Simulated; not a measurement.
# Hg2H2Pd: a trial structure relaxed, part 2 of 4

Aim: relax a trial structure of Hg2H2Pd and see where it ends.

DFT PBE, scalar-relativistic, plane waves, PAW. The steps go on from the part before.

### 3 A loose first relaxation

File input.yaml:

```yaml
crystal:
  lattice:
    - [-1.87005763, 1.87005763, 5.68382284]
    - [1.87005763, -1.87005763, 5.68382284]
    - [1.87005763, 1.87005763, -5.68382284]
  atoms:
    - { symbol: Hg, position: [0.87623549, 0.87623549, 0.0] }
    - { symbol: Hg, position: [0.12376451, 0.12376451, 0.0] }
    - { symbol: H, position: [0.75, 0.25, 0.5] }
    - { symbol: H, position: [0.25, 0.75, 0.5] }
    - { symbol: Pd, position: [0.5, 0.5, 0.0] }
basis:
  ecutwfc: 420
kpoints:
  mp_grid: { grid: [6, 6, 6] }
hamiltonian:
  xc: pbe
scf:
  occupations: { method: gaussian, width: 0.1 }
  lower_state_search: "off"
output:
  forces: true
  stress: true
  eigenvalues: true
relax:
  adjacent_minimum: "off"
  f_tol: 0.04
  max_steps: 70
  cell: { stress_tol: 0.4 }
```

Started as:

```bash
$ dft run input.yaml --threads 1 --pin off --max-ram 2560MiB --backend cpu --events-out ev --progress --plain --runs-dir out
```

The program printed:

```text
Warning: RAYON_NUM_THREADS=1 ignored (pool sized by the plan → 1); use --threads N
basis.fft_grid_basis auto: the FFT boxes are laid along the combinations [[1, 0, 1], [0, 1, 1], [0, 0, 1]] of the cell's own vectors, 3.740, 3.740 and 6.269 Å long. The dense box has 25×25×45 points. Along the cell's own vectors, as sized, it would have 45×45×45, 3.24 times as many. Of the 16 symmetry operations that the crystal satisfies within crystal.symmetry.tolerance (time reversal apart; of a slab, those that keep its plane) the dense box along the cell's own vectors carries 16, and the one as laid loses 12 of those. basis.fft_grid_basis: typed keeps the cell's own vectors: state it where this run's energies or levels are differenced outside the engine with another run's, or held beside a run that keeps those vectors.
Engine: dft, x86_64-unknown-linux-gnu
Pseudopotentials: kind: paw
Pseudopotential: Hg, paw, valence charge 20, recommended cutoff 420 eV (normal), Hg.paw
Pseudopotential: H, paw, valence charge 1, recommended cutoff 420 eV (normal), H.paw
Pseudopotential: Pd, paw, valence charge 18, recommended cutoff 420 eV (normal), Pd.paw
Functional definition: PBE
  parameter kappa = 0.804
  parameter beta = 0.06672455060314922
  exchange = pbe_x(kappa = kappa, mu = beta*pi^2/3)
  correlation = pbe_c(beta = beta)
Crystal: 5 atoms, lattice volume = 79.508 Å³
Basis set: ecut = 420 eV, 1559 PW (Γ), FFT grids on a1+a3, a2+a3, a3, exchange–correlation on 50×50×90 points (8 copies of the dense FFT grid, shifted against one another)
Bands: 36, of which v1, the nominal top of the filled ones, is band 30 counted from 1 (29 counted from 0)
Symmetry: 16 space group operations
Space group: I4/mmm (ITA 139), of the structure as read, at distance tolerance 4.3e-5 Å
k-points: 30 of 216
Non-local potential: Hg, projectors of the file, l = 0: 3, l = 1: 2, l = 2: 2, l = 3: 1
Non-local potential: H, projectors of the file, l = 0: 2, l = 1: 1
Non-local potential: Pd, projectors of the file, l = 0: 2, l = 1: 2, l = 2: 2, l = 3: 1
PAW form: soft (Blöchl's): semilocal exchange-correlation on the pseudo side does not see the compensation charge
PAW one-centre angular grid: Hg, 590 points (default); XC on 64 Gauss nodes
PAW one-centre angular grid: H, 110 points (default); XC on 64 Gauss nodes
PAW one-centre angular grid: Pd, 590 points (default); XC on 64 Gauss nodes
Initial density: superposition of atomic densities (neutral atoms: chi_scale 0, normalization atom), corrected by the library's trained network
Initial wavefunctions: pseudopotential atomic-orbital guess
Functional: x = pbe(κ = 0.804, μ = 0.2195149727645171), c = pbe(β = 0.06672455060314922)
SCF iter   1: F=—  HF=-34628.729963 eV  |F-HF|=—  |Δ(HF+E_count)|=         —  Δρ=2.01e-3  dr2=1.15e-3  ethr=1.77e-3  ⟨swp⟩=5.9  Hψ=3999  notcnv=0  defer=1
preconditioner: auto → Kerker (q_TF=auto, 2.603 Å⁻¹)  [metal: Δε(μ)=0.063 eV  Ē_g=9.218 eV  σ=0.100 eV  W_gap=0.34  n_scr=24 (ndim 8)  ℏωp=25.0 eV  f_vac=0.009  D(μ)=1.58/eV (n_scr^D=10)]
SCF iter   2: F=—  HF=-34628.732067 eV  |F-HF|=—  |Δ(HF+E_count)|=   2.10e-3  Δρ=1.11e-3  dr2=4.61e-4  ethr=1.91e-6  ⟨swp⟩=2.9  Hψ=2348  notcnv=0  defer=3
SCF iter   3: F=—  HF=-34628.732409 eV  |F-HF|=—  |Δ(HF+E_count)|=   3.41e-4  Δρ=2.35e-4  dr2=4.80e-5  ethr=7.69e-7  ⟨swp⟩=2.1  Hψ=1465  notcnv=0  defer=3
SCF iter   4: F=—  HF=-34628.732401 eV  |F-HF|=—  |Δ(HF+E_count)|=   7.66e-6  Δρ=7.10e-5  dr2=9.51e-6  ethr=8.00e-8  ⟨swp⟩=2.1  Hψ=1351  notcnv=0  defer=3
SCF iter   5: F=—  HF=-34628.732400 eV  |F-HF|=—  |Δ(HF+E_count)|=   5.28e-7  Δρ=2.04e-5  dr2=4.89e-7  ethr=1.59e-8  ⟨swp⟩=2.3  Hψ=1460  notcnv=0  defer=3
SCF iter   6: F=-34628.732401 eV  HF=-34628.732401 eV  |F-HF|=5.87e-9  |Δ(HF+E_count)|=   1.38e-7  Δρ=6.53e-6  dr2=5.25e-8  ethr=1.67e-10  ⟨swp⟩=7.5  Hψ=4178  notcnv=0
SCF 1 converged in 6 iterations: F = -34628.732401 eV  dr2 = 5.25e-8
relax step   1: F+E_penalty+E_count = -34628.73240059 eV  Δ(F+E_penalty+E_count) = +0.000e0 eV  max|allowed force component| = 9.662e-1 eV/Å  Δτ_max = 0.0000 Å  P = -6.784 GPa  Ω = 79.508 Å³  (6 SCF iters, dr2 threshold 1.00e-7 eV, accepted)
Crystal: 5 atoms, lattice volume = 70.268 Å³
Basis set: ecut = 420 eV, 1363 PW (Γ), FFT grids on a1+a3, a2+a3, a3, exchange–correlation on 50×50×90 points (8 copies of the dense FFT grid, shifted against one another)
Initial density: handed on by an earlier stage of this run
Initial wavefunctions: those handed on with the density
iter 1 solved again at ethr=2.22e-4 eV; its pass at ethr=3.10e-3 eV (dr2=1.33e-1 eV) is discarded
SCF iter   1: F=—  HF=-34629.166644 eV  |F-HF|=—  |Δ(HF+E_count)|=         —  Δρ=1.46e-2  dr2=1.35e-1  ethr=2.22e-4  ⟨swp⟩=1.2  Hψ=4925  notcnv=0
preconditioner: auto → Kerker (q_TF=auto, 2.657 Å⁻¹)  [metal: Δε(μ)=0.092 eV  Ē_g=9.820 eV  σ=0.100 eV  W_gap=0.47  n_scr=24 (ndim 8)  ℏωp=26.6 eV  f_vac=0.000  D(μ)=1.48/eV (n_scr^D=10)]
SCF iter   2: F=—  HF=-34629.150529 eV  |F-HF|=—  |Δ(HF+E_count)|=   1.61e-2  Δρ=7.91e-3  dr2=3.86e-2  ethr=2.22e-4  ⟨swp⟩=1.0  Hψ=1080  notcnv=0
SCF iter   3: F=—  HF=-34629.144160 eV  |F-HF|=—  |Δ(HF+E_count)|=   6.37e-3  Δρ=1.46e-3  dr2=2.02e-3  ethr=6.43e-5  ⟨swp⟩=1.7  Hψ=1168  notcnv=0
SCF iter   4: F=—  HF=-34629.144085 eV  |F-HF|=—  |Δ(HF+E_count)|=   7.49e-5  Δρ=4.27e-4  dr2=1.81e-4  ethr=3.37e-6  ⟨swp⟩=2.5  Hψ=1582  notcnv=0
SCF iter   5: F=—  HF=-34629.144091 eV  |F-HF|=—  |Δ(HF+E_count)|=   6.30e-6  Δρ=1.14e-4  dr2=2.41e-5  ethr=3.02e-7  ⟨swp⟩=2.5  Hψ=1512  notcnv=0
SCF iter   6: F=—  HF=-34629.144091 eV  |F-HF|=—  |Δ(HF+E_count)|=   9.58e-9  Δρ=4.23e-5  dr2=2.78e-6  ethr=4.01e-8  ⟨swp⟩=2.2  Hψ=1525  notcnv=0
SCF iter   7: F=-34629.144091 eV  HF=-34629.144091 eV  |F-HF|=1.37e-8  |Δ(HF+E_count)|=   2.84e-7  Δρ=1.17e-5  dr2=9.13e-8  ethr=8.33e-10  ⟨swp⟩=5.3  Hψ=4265  notcnv=0
SCF 2 converged in 7 iterations: F = -34629.144091 eV  dr2 = 9.13e-8
relax step   2: F+E_penalty+E_count = -34629.14409137 eV  Δ(F+E_penalty+E_count) = -4.117e-1 eV  max|allowed force component| = 2.747e-1 eV/Å  Δτ_max = 0.1600 Å  P = -0.909 GPa  Ω = 70.268 Å³  energy of the carried Pulay correction = +5.040e-3 eV  (7 SCF iters, dr2 threshold 5.00e-7 eV, accepted)
Crystal: 5 atoms, lattice volume = 65.302 Å³
Basis set: ecut = 420 eV, 1263 PW (Γ), FFT grids on a1+a3, a2+a3, a3, exchange–correlation on 50×50×90 points (8 copies of the dense FFT grid, shifted against one another)
iter 1 solved again at ethr=2.70e-4 eV; its pass at ethr=3.10e-3 eV (dr2=1.62e-1 eV) is discarded
SCF iter   1: F=—  HF=-34629.137924 eV  |F-HF|=—  |Δ(HF+E_count)|=         —  Δρ=1.27e-2  dr2=1.62e-1  ethr=2.70e-4  ⟨swp⟩=1.2  Hψ=5618  notcnv=0
preconditioner: auto → Resta (q_TF=auto, 2.690 Å⁻¹)  ε∞=8.1  [insulator: Δε(μ)=0.105 eV  Ē_g=10.374 eV  σ=0.100 eV  W_gap=0.54  n_scr=24 (ndim 8)  ℏωp=27.6 eV  f_vac=0.002  D(μ)=1.34/eV (n_scr^D=2)  ε∞_Penn≈8.1]
SCF iter   2: F=—  HF=-34629.121090 eV  |F-HF|=—  |Δ(HF+E_count)|=   1.68e-2  Δρ=6.15e-3  dr2=3.99e-2  ethr=2.70e-4  ⟨swp⟩=1.0  Hψ=1080  notcnv=0
SCF iter   3: F=—  HF=-34629.116068 eV  |F-HF|=—  |Δ(HF+E_count)|=   5.02e-3  Δρ=9.02e-4  dr2=8.34e-4  ethr=6.65e-5  ⟨swp⟩=1.4  Hψ=1100  notcnv=0
SCF iter   4: F=—  HF=-34629.116073 eV  |F-HF|=—  |Δ(HF+E_count)|=   4.77e-6  Δρ=3.16e-4  dr2=4.58e-5  ethr=1.39e-6  ⟨swp⟩=1.9  Hψ=1254  notcnv=0
SCF iter   5: F=—  HF=-34629.116099 eV  |F-HF|=—  |Δ(HF+E_count)|=   2.64e-5  Δρ=6.57e-5  dr2=2.68e-6  ethr=7.64e-8  ⟨swp⟩=2.1  Hψ=1564  notcnv=0
SCF iter   6: F=-34629.116100 eV  HF=-34629.116100 eV  |F-HF|=5.04e-9  |Δ(HF+E_count)|=   9.09e-7  Δρ=1.73e-5  dr2=2.03e-7  ethr=8.33e-10  ⟨swp⟩=5.9  Hψ=4321  notcnv=0
SCF 3 converged in 6 iterations: F = -34629.116100 eV  dr2 = 2.03e-7
relax step   3: F+E_penalty+E_count = -34629.11610030 eV  Δ(F+E_penalty+E_count) = +2.799e-2 eV  max|allowed force component| = 7.989e-1 eV/Å  Δτ_max = 0.1025 Å  P = +6.917 GPa  Ω = 65.302 Å³  energy of the carried Pulay correction = +8.015e-3 eV  (6 SCF iters, dr2 threshold 5.00e-7 eV, rejected (line search))
[... from here on, the SCF cycles and remarks between the steps are left out ...]
relax step   4: F+E_penalty+E_count = -34629.19545699 eV  Δ(F+E_penalty+E_count) = -5.137e-2 eV  max|allowed force component| = 6.979e-2 eV/Å  Δτ_max = 0.0297 Å  P = -0.416 GPa  Ω = 69.821 Å³  energy of the carried Pulay correction = +5.299e-3 eV  (9 SCF iters, accepted)
relax step   5: F+E_penalty+E_count = -34629.23663698 eV  Δ(F+E_penalty+E_count) = -4.118e-2 eV  max|allowed force component| = 3.309e-2 eV/Å  Δτ_max = 0.0133 Å  P = +0.264 GPa  Ω = 69.218 Å³  energy of the carried Pulay correction = +5.653e-3 eV  (6 SCF iters, dr2 threshold 5.00e-7 eV, accepted)
relax step   6: F+E_penalty+E_count = -34629.29832781 eV  Δ(F+E_penalty+E_count) = -6.169e-2 eV  max|allowed force component| = 6.679e-2 eV/Å  Δτ_max = 0.0027 Å  P = +0.432 GPa  Ω = 68.964 Å³  energy of the carried Pulay correction = +5.802e-3 eV  (6 SCF iters, dr2 threshold 5.00e-7 eV, accepted)
relax step   7: F+E_penalty+E_count = -34629.37533083 eV  Δ(F+E_penalty+E_count) = -7.700e-2 eV  max|allowed force component| = 2.852e-1 eV/Å  Δτ_max = 0.0161 Å  P = +1.613 GPa  Ω = 67.855 Å³  energy of the carried Pulay correction = +6.461e-3 eV  (6 SCF iters, dr2 threshold 5.00e-7 eV, accepted)
relax step   8: F+E_penalty+E_count = -34629.42855931 eV  Δ(F+E_penalty+E_count) = -5.323e-2 eV  max|allowed force component| = 2.293e-1 eV/Å  Δτ_max = 0.0145 Å  P = +1.378 GPa  Ω = 67.381 Å³  energy of the carried Pulay correction = +6.745e-3 eV  (6 SCF iters, dr2 threshold 5.00e-7 eV, accepted)
relax step   9: F+E_penalty+E_count = -34629.42900193 eV  Δ(F+E_penalty+E_count) = -4.426e-4 eV  max|allowed force component| = 5.824e-2 eV/Å  Δτ_max = 0.0332 Å  P = +0.259 GPa  Ω = 66.925 Å³  energy of the carried Pulay correction = +7.021e-3 eV  (6 SCF iters, dr2 threshold 5.00e-7 eV, accepted)
relax step  10: F+E_penalty+E_count = -34629.44390323 eV  Δ(F+E_penalty+E_count) = -1.490e-2 eV  max|allowed force component| = 2.949e-2 eV/Å  Δτ_max = 0.0073 Å  P = -0.336 GPa  Ω = 68.126 Å³  energy of the carried Pulay correction = +6.299e-3 eV  (6 SCF iters, dr2 threshold 5.00e-7 eV, accepted)
relax step  11: F+E_penalty+E_count = -34629.46702437 eV  Δ(F+E_penalty+E_count) = -2.312e-2 eV  max|allowed force component| = 2.407e-2 eV/Å  Δτ_max = 0.0000 Å  P = +0.313 GPa  Ω = 68.126 Å³  stress off target by 1.75e0 GPa  SCF on the basis re-selected at this cell (its energy is not comparable with the rows above)  (7 SCF iters)
relax step  12: F+E_penalty+E_count = -34629.47591550 eV  Δ(F+E_penalty+E_count) = -8.891e-3 eV  max|allowed force component| = 1.408e-1 eV/Å  Δτ_max = 0.0155 Å  P = -0.539 GPa  Ω = 68.553 Å³  energy of the carried Pulay correction = -2.598e-4 eV  (6 SCF iters, dr2 threshold 5.00e-7 eV, accepted)
relax step  13: F+E_penalty+E_count = -34629.48113611 eV  Δ(F+E_penalty+E_count) = -5.221e-3 eV  max|allowed force component| = 2.714e-2 eV/Å  Δτ_max = 0.0207 Å  P = -0.012 GPa  Ω = 67.912 Å³  energy of the carried Pulay correction = +1.417e-4 eV  (6 SCF iters, dr2 threshold 5.00e-7 eV, accepted)
Basis set: ecut = 420 eV, 1315 PW (Γ), FFT grids on a1+a3, a2+a3, a3, exchange–correlation on 48×48×100 points (8 copies of the dense FFT grid, shifted against one another)
iter 1 solved again at ethr=2.11e-8 eV; its pass at ethr=3.10e-3 eV (dr2=1.26e-5 eV) is discarded
SCF iter   1: F=—  HF=-34629.480764 eV  |F-HF|=—  |Δ(HF+E_count)|=         —  Δρ=2.96e-4  dr2=1.93e-6  ethr=2.11e-8  ⟨swp⟩=3.2  Hψ=6610  notcnv=0
preconditioner: auto → Resta (q_TF=auto, 2.673 Å⁻¹)  ε∞=8.0  [insulator: Δε(μ)=0.150 eV  Ē_g=10.234 eV  σ=0.100 eV  W_gap=0.61  n_scr=20 (ndim 8)  ℏωp=27.0 eV  f_vac=0.004  D(μ)=0.61/eV (n_scr^D=2)  ε∞_Penn≈8.0]
SCF iter   2: F=—  HF=-34629.480989 eV  |F-HF|=—  |Δ(HF+E_count)|=   2.26e-4  Δρ=1.50e-4  dr2=5.02e-7  ethr=3.22e-9  ⟨swp⟩=1.6  Hψ=1097  notcnv=0
SCF iter   3: F=—  HF=-34629.481069 eV  |F-HF|=—  |Δ(HF+E_count)|=   7.98e-5  Δρ=3.78e-6  dr2=3.96e-9  ethr=8.37e-10  ⟨swp⟩=2.0  Hψ=1594  notcnv=0
iter 4 did not close the SCF: its close was put off for the readings that it lacked (scf_convergence_deferred on its scf_iter line)
SCF iter   4: F=-34629.481069 eV  HF=-34629.481069 eV  |F-HF|=6.18e-10  |Δ(HF+E_count)|=   1.05e-8  Δρ=1.21e-6  dr2=3.88e-10  ethr=6.61e-12  ⟨swp⟩=2.0  Hψ=1709  notcnv=0
iter 5 did not close the SCF: its close was put off for the readings that it lacked (scf_convergence_deferred on its scf_iter line)
SCF iter   5: F=-34629.481069 eV  HF=-34629.481069 eV  |F-HF|=7.28e-12  |Δ(HF+E_count)|=  6.84e-10  Δρ=1.67e-7  dr2=2.42e-11  ethr=1.00e-12  ⟨swp⟩=2.0  Hψ=1593  notcnv=0
SCF iter   6: F=-34629.481069 eV  HF=-34629.481069 eV  |F-HF|=7.28e-12  |Δ(HF+E_count)|=  1.46e-11  Δρ=6.50e-8  dr2=4.36e-12  ethr=1.00e-12  ⟨swp⟩=1.5  Hψ=2319  notcnv=0
SCF 14 converged in 6 iterations: F = -34629.481069 eV  dr2 = 4.36e-12
relax step  14: F+E_penalty+E_count = -34629.48106899 eV  Δ(F+E_penalty+E_count) = +6.712e-5 eV  max|allowed force component| = 2.700e-2 eV/Å  Δτ_max = 0.0000 Å  P = -0.014 GPa  Ω = 67.912 Å³  stress off target by 2.40e-1 GPa  SCF on the basis re-selected at this cell (its energy is not comparable with the rows above)  (6 SCF iters)
basis re-selected at this cell: Δ(F+E_penalty+E_count) = +6.712e-5 eV, ΔP = -0.001 GPa vs the last step (what re-selecting the basis moved, of the pressure what is left beyond the Pulay correction that the steps carried, after the strain that the cell walked since its last selection, with what the two solves' SCF thresholds leave and, on support functions, any second-order correction that the steps lacked; it is no measure of the basis error at this ecutwfc). The dense FFT grid was sized anew with the basis: this SCF ran on 24×24×50 points, the steps before it on 24×24×48, so part of this shift can come from that change (see relax.cell in the input reference). This SCF's stress stands 2.40e-1 GPa from its target on what of the cell is left free (relax.cell.stress_tol is 4.00e-1 GPa) and its largest allowed force component is 2.70e-2 eV/Å (relax.f_tol is 4.00e-2 eV/Å): within both
SCF converged after 6 iterations
Free energy (F): -34629.481069 eV
Harris-Foulkes:  -34629.481069 eV  (|F-HF|=7.28e-12)
Internal energy: -34629.478032 eV  (E = F + TS)
E sigma→0 (E₀):  -34629.479550 eV
Entropy (-TS):   -0.003037 eV (-0.607 meV/atom)
Fermi energy:    15.118143 eV
--- Per-component energies (eV) ---
  E_band       = -980.426738
  E_kinetic    = 1745.451559
  E_local      = -7539.721827  (includes V_loc(G=0)·N_el)
  E_nonlocal   = 365.715147
  E_hartree    = 3209.250367
  E_xc         = -626.301387
  E_vxc        = -758.105301  (∫ρ·V_xc dr)
  E_paw        = -23639.865943  (= ΣΔE_a)
  E_vpaw       = -1212.267029  (= ΣTr[D̂ρ^β])
  E_aug_tail   = 0.000103  (compensation charges beyond the density's cutoff)
  E_ewald      = -8144.006050
  E_smearing   = -0.003037  (= −TS)
  E_closure    = -0.000000  (closes the sum)
  Σ components = -34629.481069   (vs F -34629.481069, Δ=0.00e0)
--- Forces (eV/Å), atoms counted from 1 ---
  atom   1  Hg     0.00000000    -0.00000000     0.02700381
  atom   2  Hg     0.00000000    -0.00000000    -0.02700381
  atom   3  H      0.00000000    -0.00000000     0.00000000
  atom   4  H      0.00000000     0.00000000     0.00000000
  atom   5  Pd    -0.00000000     0.00000000     0.00000000
  max |Σ_I F_I| component: 1.39e-17 eV/Å
--- Stress (GPa, compression-positive) ---
        0.099273       0.000000       0.000000
        0.000000       0.099273      -0.000000
       -0.000000       0.000000      -0.239802
  P = ⅓ Tr σ = -0.0138 GPa (-0.138 kbar)
--- Band table (eV; the first three rows and the last of 30) ---
  k-point 0: bands = ["-100.0573", "-100.0573", "-68.8745", "-48.5014", "-48.5014", "-48.5012", "-48.5012", "-48.4949", "-48.4923", "-34.6553", "-34.6020", "-34.6020", "4.8493", "6.7846", "6.9522", "7.0014", "7.2798", "8.1565", "8.1565", "8.3688", "8.3688", "8.5987", "8.6567", "9.3306", "9.8501", "11.9083", "12.8065", "13.2471", "13.2471", "13.7042", "16.5910", "19.7472", "22.1914", "23.8734", "23.8734", "24.0263"]
  k-point 1: bands = ["-100.0570", "-100.0570", "-68.8730", "-48.5078", "-48.5078", "-48.5078", "-48.5076", "-48.4937", "-48.4914", "-34.6530", "-34.6141", "-34.6138", "5.6274", "7.1149", "7.3585", "7.5536", "7.5544", "7.7889", "7.8494", "8.1022", "8.1930", "8.3147", "8.3492", "9.9786", "10.8549", "12.3399", "12.8953", "13.0507", "13.5251", "13.5419", "15.6403", "19.8667", "20.8294", "21.7880", "22.1356", "23.1750"]
  k-point 2: bands = ["-100.0563", "-100.0563", "-68.8701", "-48.5207", "-48.5207", "-48.5204", "-48.5203", "-48.4911", "-48.4897", "-34.6485", "-34.6377", "-34.6374", "6.6183", "7.0867", "7.3814", "7.5074", "7.8515", "7.8629", "7.9512", "8.2460", "8.3678", "8.4325", "9.4432", "11.1829", "11.6745", "12.1859", "13.2043", "13.3657", "14.5667", "14.6501", "15.3275", "18.2616", "18.3703", "18.7770", "21.8423", "23.1077"]
  k-point 29: bands = ["-100.0573", "-100.0573", "-68.8745", "-48.5015", "-48.5015", "-48.5011", "-48.5011", "-48.4942", "-48.4931", "-34.6553", "-34.6020", "-34.6020", "5.1443", "6.6858", "6.7083", "7.0396", "7.4817", "7.6873", "8.1857", "8.1857", "8.3331", "8.3331", "8.6215", "8.6335", "11.8789", "12.3556", "13.1404", "13.2795", "13.2795", "13.7048", "16.1354", "16.6172", "22.4771", "22.4771", "26.7969", "26.7969"]
--- Relaxed structure (12 steps of the walk, 11 accepted, 2 SCFs on fresh bases) ---
  F+E_penalty+E_count = -34629.48106899 eV   max|allowed force component| = 2.700e-2 eV/Å   (the final SCF, on the basis selected at the relaxed cell)
  cell:  # Å, volume = 67.9117 Å³
    - [-1.5650352319781928, 1.5650352319781928, 6.931647324362769]
    - [1.5650352319781928, -1.5650352319781928, 6.931647324362769]
    - [1.5650352319781928, 1.5650352319781928, -6.931647324362769]
  atoms:
    - { symbol: Hg, position: [0.8635852038670105, 0.8635852038670105, -5.6562521759070056e-33] }
    - { symbol: Hg, position: [0.1364147961329895, 0.1364147961329895, -3.542656562208851e-33] }
    - { symbol: H, position: [0.7500000000000001, 0.24999999999999997, 0.5000000000000001] }
    - { symbol: H, position: [0.24999999999999997, 0.7500000000000001, 0.5000000000000001] }
    - { symbol: Pd, position: [0.5, 0.5, -2.8166552593844088e-33] }
```

Wall time 35 s (1 thread of Intel Xeon 6975P-C (Granite Rapids), shared host); peak memory 0.45 GiB.

The steps of the relaxation:

```
step  energy from step 1 (eV/cell)  largest force component (eV/Å)  pressure (GPa)  volume (Å³)
   1                        0.0000                          0.9662           -6.78        79.51
   2                       -0.4117                          0.2747           -0.91        70.27
   3                       -0.3837                          0.7989            6.92        65.30
   4                       -0.4631                          0.0698           -0.42        69.82
   5                       -0.5042                          0.0331            0.26        69.22
   6                       -0.5659                          0.0668            0.43        68.96
   7                       -0.6429                          0.2852            1.61        67.86
   8                       -0.6962                          0.2293            1.38        67.38
   9                       -0.6966                          0.0582            0.26        66.93
  10                       -0.7115                          0.0295           -0.34        68.13
  11                       -0.7346                          0.0241            0.31        68.13
  12                       -0.7435                          0.1408           -0.54        68.55
  13                       -0.7487                          0.0271           -0.01        67.91
  14                       -0.7487                          0.0270           -0.01        67.91
```

Step 1 is the start. Steps 11, 14 each repeat the geometry before them on a plane-wave basis chosen anew, so the energy can jump there without any move. Step 3 was tried and not accepted.

Lengths and angles in the start's conventional setting:

|  | before | after | change |
| --- | --- | --- | --- |
| a (Å) | 3.740 | 3.130 | -16.3 % |
| b (Å) | 3.740 | 3.130 | -16.3 % |
| c (Å) | 11.368 | 13.863 | +22.0 % |
| volume (Å³/atom) | 15.90 | 13.58 | -14.6 % |
| shortest distance (Å) | 2.357 | 2.213 | -6.1 % |
| space group (0.01 Å) | I4/mmm | I4/mmm | same |

The run keeps the 16 symmetry operations of the start, so it could not have lowered the symmetry.

[end of part 2 of 4]
